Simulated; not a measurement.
# C8H16O2: single points with varied inputs, part 2 of 2

Gaussian basis; the settings change from run to run. The steps go on from the part before.

### Step 8. RPBE/def2-SVPD

Set apart from the defaults: atoms shaken by 0.03 Å, density fitting with def2-universal-jkfit, relativity set to none, the search for lower states set to full.

The input, in.yaml:

```yaml
crystal:
  periodic: [false, false, false]
  atoms:
    - {symbol: C, position_ang: [-0.808337, -1.686955, -1.703010]}
    - {symbol: C, position_ang: [-0.076151, -0.413082, -2.031765]}
    - {symbol: C, position_ang: [-0.487556, 0.092601, -3.527191]}
    - {symbol: C, position_ang: [-0.386553, 0.750620, -1.205123]}
    - {symbol: O, position_ang: [0.092307, 0.346386, 0.174306]}
    - {symbol: C, position_ang: [-0.180295, 1.185240, 1.172295]}
    - {symbol: O, position_ang: [-0.725586, 2.260512, 1.020806]}
    - {symbol: C, position_ang: [0.407656, 0.661264, 2.466565]}
    - {symbol: C, position_ang: [1.907034, 0.598216, 2.402264]}
    - {symbol: C, position_ang: [-0.290420, -0.586438, 2.878259]}
    - {symbol: H, position_ang: [-0.564025, -1.976759, -0.702132]}
    - {symbol: H, position_ang: [-1.883964, -1.545382, -1.729160]}
    - {symbol: H, position_ang: [-0.519228, -2.477743, -2.402635]}
    - {symbol: H, position_ang: [0.995127, -0.570227, -2.099548]}
    - {symbol: H, position_ang: [-1.583847, 0.302326, -3.544331]}
    - {symbol: H, position_ang: [0.031291, 0.913145, -3.812035]}
    - {symbol: H, position_ang: [-0.283131, -0.669810, -4.248702]}
    - {symbol: H, position_ang: [0.074601, 1.691100, -1.415621]}
    - {symbol: H, position_ang: [-1.482134, 0.970405, -1.021182]}
    - {symbol: H, position_ang: [0.149989, 1.481919, 3.206851]}
    - {symbol: H, position_ang: [2.408759, 1.513659, 2.044857]}
    - {symbol: H, position_ang: [2.238854, -0.173874, 1.685648]}
    - {symbol: H, position_ang: [2.345629, 0.200931, 3.395299]}
    - {symbol: H, position_ang: [-1.374764, -0.506775, 2.859506]}
    - {symbol: H, position_ang: [0.065651, -0.929216, 3.834502]}
    - {symbol: H, position_ang: [-0.016271, -1.459752, 2.132611]}
basis:
  gaussian: {orbitals: def2-SVPD, fitting: {mean_field: def2-universal-jkfit}}
hamiltonian: {xc: {name: RPBE}, pseudopotentials: {relativity: none}}
scf: {lower_state_search: full}
```

Launch:

```console
$ dft run in.yaml --threads 4 --pin off --events-out ev --progress --plain --max-ram 63488MiB --backend cuda --devices 0, --max-vram 37GiB
```

What it wrote:

```text
Functional definition: RPBE
  name "RPBE"
  cite "Hammer, Hansen & Nørskov, Phys. Rev. B 59, 7413 (1999) doi:10.1103/PhysRevB.59.7413"
  cite "Perdew, Burke & Ernzerhof, Phys. Rev. Lett. 77, 3865 (1996) doi:10.1103/PhysRevLett.77.3865"
  parameter kappa = 0.804
  parameter beta = 0.06672455060314922
  exchange = rpbe_x(kappa = kappa, mu = beta*pi^2/3)
  correlation = pbe_c(beta = beta)
1042 factors; integrals over basis functions are off by at most 2.6e-1 eV
mean field evaluation 1: about -12620.2188 eV, gradient 9.9e1 eV
mean field evaluation 2: about -12620.2193 eV, gradient 9.9e1 eV
mean field evaluation 4: about -12640.9465 eV, gradient 3.4e1 eV
mean field evaluation 8: about -12643.1572 eV, gradient 7.1e-1 eV
mean field evaluation 16: about -12643.1609 eV, gradient 4.2e-4 eV
mean field -12643.16086815 eV, -464.6275920622 hartree, gradient 5.4e-5 eV, S^2 0.000000; 0 other end points of the search recorded, 0 dependent functions left out
reference -12643.16093712 eV, -464.6275945969 hartree; 40, 40 occupied and 294, 294 virtual orbitals, 1042 factors
Total energy: -12643.16093712 eV, -464.6275945969 hartree
```

Wall time 2.3 s (1 × H100 (card shared with other runs) with 4 threads of AMD EPYC 7R13, shared host).

### Step 9. BLYP/def2-TZVPP

Options: atoms shaken by 0.08 Å, D3(BJ) with three-body dispersion, the search for lower states set to off.

The input, in.yaml:

```yaml
crystal:
  periodic: [false, false, false]
  atoms:
    - {symbol: C, position_ang: [-0.964195, -1.642110, -1.802679]}
    - {symbol: C, position_ang: [-0.046342, -0.443355, -2.209415]}
    - {symbol: C, position_ang: [-0.455179, 0.141017, -3.555759]}
    - {symbol: C, position_ang: [-0.458855, 0.626619, -1.172410]}
    - {symbol: O, position_ang: [0.099003, 0.394518, 0.171939]}
    - {symbol: C, position_ang: [-0.174803, 1.282794, 1.090734]}
    - {symbol: O, position_ang: [-0.602104, 2.297628, 0.986867]}
    - {symbol: C, position_ang: [0.318726, 0.745955, 2.333036]}
    - {symbol: C, position_ang: [1.943474, 0.448167, 2.527240]}
    - {symbol: C, position_ang: [-0.376516, -0.615104, 2.927422]}
    - {symbol: H, position_ang: [-0.539030, -1.860576, -0.586713]}
    - {symbol: H, position_ang: [-1.927800, -1.590994, -1.744773]}
    - {symbol: H, position_ang: [-0.524929, -2.544794, -2.452738]}
    - {symbol: H, position_ang: [0.978997, -0.763801, -2.033246]}
    - {symbol: H, position_ang: [-1.567063, 0.239038, -3.451345]}
    - {symbol: H, position_ang: [-0.003928, 0.940182, -3.727223]}
    - {symbol: H, position_ang: [-0.211597, -0.678671, -4.329030]}
    - {symbol: H, position_ang: [0.041693, 1.626395, -1.275750]}
    - {symbol: H, position_ang: [-1.336982, 0.878692, -0.898758]}
    - {symbol: H, position_ang: [0.275085, 1.429283, 3.181092]}
    - {symbol: H, position_ang: [2.400149, 1.290917, 2.090869]}
    - {symbol: H, position_ang: [2.231770, -0.311717, 1.681856]}
    - {symbol: H, position_ang: [2.361971, 0.289733, 3.317067]}
    - {symbol: H, position_ang: [-1.361197, -0.481802, 2.923949]}
    - {symbol: H, position_ang: [-0.108182, -1.074932, 3.874104]}
    - {symbol: H, position_ang: [-0.115367, -1.422906, 2.220902]}
basis:
  gaussian: {orbitals: def2-TZVPP}
hamiltonian: {xc: {name: BLYP}, dispersion: d3bjatm}
scf: {lower_state_search: off}
```

Same command.

What it wrote (excerpt; [...] marks lines left out):

```text
Functional definition: BLYP
  name "BLYP"
  cite "Becke, Phys. Rev. A 38, 3098 (1988) doi:10.1103/PhysRevA.38.3098"
  cite "Lee, Yang & Parr, Phys. Rev. B 37, 785 (1988) doi:10.1103/PhysRevB.37.785"
[...]
2686 factors; their error is unknown
[...]
mean field -12645.42607761 eV, -464.7108369743 hartree, gradient 1.4e-6 eV, S^2 0.000000; 0 other end points of the search recorded, 0 dependent functions left out
reference -12645.42662598 eV, -464.7108571267 hartree; 40, 40 occupied and 494, 494 virtual orbitals, 2686 factors
Total energy: -12646.67614782 eV, -464.7567762072 hartree
Checks for a lower state left out: stability, starts, cluster_reference, orbital_swaps, neighbouring_geometries, increment
```

Wall time 3.6 s (1 × H100 (card shared with other runs) with 4 threads of AMD EPYC 7R13, shared host).

### Step 10. r2SCAN0/6-31G*

This run has charge +1, multiplicity 2, high accuracy.

The input, in.yaml:

```yaml
crystal:
  periodic: [false, false, false]
  atoms:
    - {symbol: C, position_ang: [-0.811813, -1.664148, -1.714216]}
    - {symbol: C, position_ang: [-0.105750, -0.374782, -2.104290]}
    - {symbol: C, position_ang: [-0.502346, 0.074574, -3.502787]}
    - {symbol: C, position_ang: [-0.397962, 0.737727, -1.121672]}
    - {symbol: O, position_ang: [0.091022, 0.351229, 0.163855]}
    - {symbol: C, position_ang: [-0.143481, 1.208044, 1.165785]}
    - {symbol: O, position_ang: [-0.726409, 2.249726, 1.020573]}
    - {symbol: C, position_ang: [0.409658, 0.698561, 2.475936]}
    - {symbol: C, position_ang: [1.924009, 0.537683, 2.402400]}
    - {symbol: C, position_ang: [-0.272788, -0.603261, 2.881914]}
    - {symbol: H, position_ang: [-0.524257, -1.988569, -0.712958]}
    - {symbol: H, position_ang: [-1.897912, -1.526802, -1.725969]}
    - {symbol: H, position_ang: [-0.570743, -2.467499, -2.414301]}
    - {symbol: H, position_ang: [0.976958, -0.550326, -2.088273]}
    - {symbol: H, position_ang: [-1.576067, 0.279313, -3.557027]}
    - {symbol: H, position_ang: [0.027151, 0.982996, -3.800903]}
    - {symbol: H, position_ang: [-0.277472, -0.701527, -4.237389]}
    - {symbol: H, position_ang: [0.086342, 1.672088, -1.418683]}
    - {symbol: H, position_ang: [-1.473052, 0.932584, -1.051927]}
    - {symbol: H, position_ang: [0.163968, 1.476218, 3.202757]}
    - {symbol: H, position_ang: [2.412595, 1.471805, 2.116419]}
    - {symbol: H, position_ang: [2.197495, -0.228466, 1.674403]}
    - {symbol: H, position_ang: [2.315126, 0.237545, 3.377256]}
    - {symbol: H, position_ang: [-1.357597, -0.487435, 2.934902]}
    - {symbol: H, position_ang: [0.081136, -0.919043, 3.865982]}
    - {symbol: H, position_ang: [-0.047812, -1.398241, 2.168202]}
basis:
  gaussian: {orbitals: "6-31G*"}
total_charge: 1
magnetization: {spin_polarized: true, initial_magnetization: 1}
hamiltonian: {xc: {name: r2SCAN0}}
accuracy: high
```

Launch:

```console
$ dft run in.yaml --threads 4 --pin off --events-out ev --progress --plain --max-ram 63488MiB --backend cpu
```

What it wrote (excerpt; [...] marks lines left out):

```text
Functional definition: r2SCAN0
  name "r2SCAN0"
  cite "Bursch, Neugebauer, Ehlert & Grimme, J. Chem. Phys. 156, 134105 (2022) doi:10.1063/5.0086040"
  cite "Furness, Kaplan, Ning, Perdew & Sun, J. Phys. Chem. Lett. 11, 8208 (2020) doi:10.1021/acs.jpclett.0c02405"
  cite "Furness, Kaplan, Ning, Perdew & Sun, J. Phys. Chem. Lett. 11, 9248 (2020) doi:10.1021/acs.jpclett.0c03077"
  parent r2scan
[...]
4563 factors; integrals over basis functions are off by at most 7.5e-8 eV
[...]
mean field -12633.79003202 eV, -464.2832201862 hartree, gradient 6.7e-8 eV, S^2 0.758462; 6 other end points of the search recorded, 0 dependent functions left out
reference -12633.79003336 eV, -464.2832202356 hartree; 40, 39 occupied and 142, 143 virtual orbitals, 4563 factors
Total energy: -12633.79003336 eV, -464.2832202356 hartree
```

Wall time 52 s (4 threads of AMD EPYC 7R13, shared host); peak memory 2.1 GiB.

⟨S²⟩ 0.758.

### Step 11. The runs in one table

```tsv
level	charge	multiplicity	geometry	functions	energy (eV)	time
rPW86-PBE/cc-pVDZ	0	3	shaken	220	-12672.542	53 s
revPBE0/def2-mTZVPP	0	1	relaxed	280	-12652.027	2.8 s
CAM-B3LYP/aug-pcseg-2	0	1	relaxed	828	-12650.944	8 s
PBE-QIDH/def2-mTZVP	0	1	relaxed	248	-12635.892	8 s
B97/def2-mTZVPP	0	3	relaxed	280	-12646.692	3.7 s
CCSDT/STO-3G	0	1	shaken	66	-12426.178	3.6 min
RPBE/def2-SVPD	0	1	shaken	334	-12643.161	2.3 s
BLYP/def2-TZVPP	0	1	shaken	534	-12646.676	3.6 s
r2SCAN0/6-31G*	1	2	relaxed	182	-12633.790	52 s
```

### Step 12. What came out

The summary covers parts 1 to 2.

| quantity | value |
| --- | --- |
| runs | 9 |
| quickest | RPBE/def2-SVPD, 2.3 s |
| slowest | CCSDT/STO-3G, 3.6 min |
| spread of total energies, same state and geometry | 16.1 eV |

In words: CCSDT/STO-3G took 95 times as long as RPBE/def2-SVPD. The jobs differ in tasks and options as well as level. The totals spread over 16 eV; they can't be compared across methods or bases. At the PBE0-D4/def2-TZVP geometry and in the same state, runs without warnings or point charges leave forces up to 0.23 eV/Å (CAM-B3LYP/aug-pcseg-2).
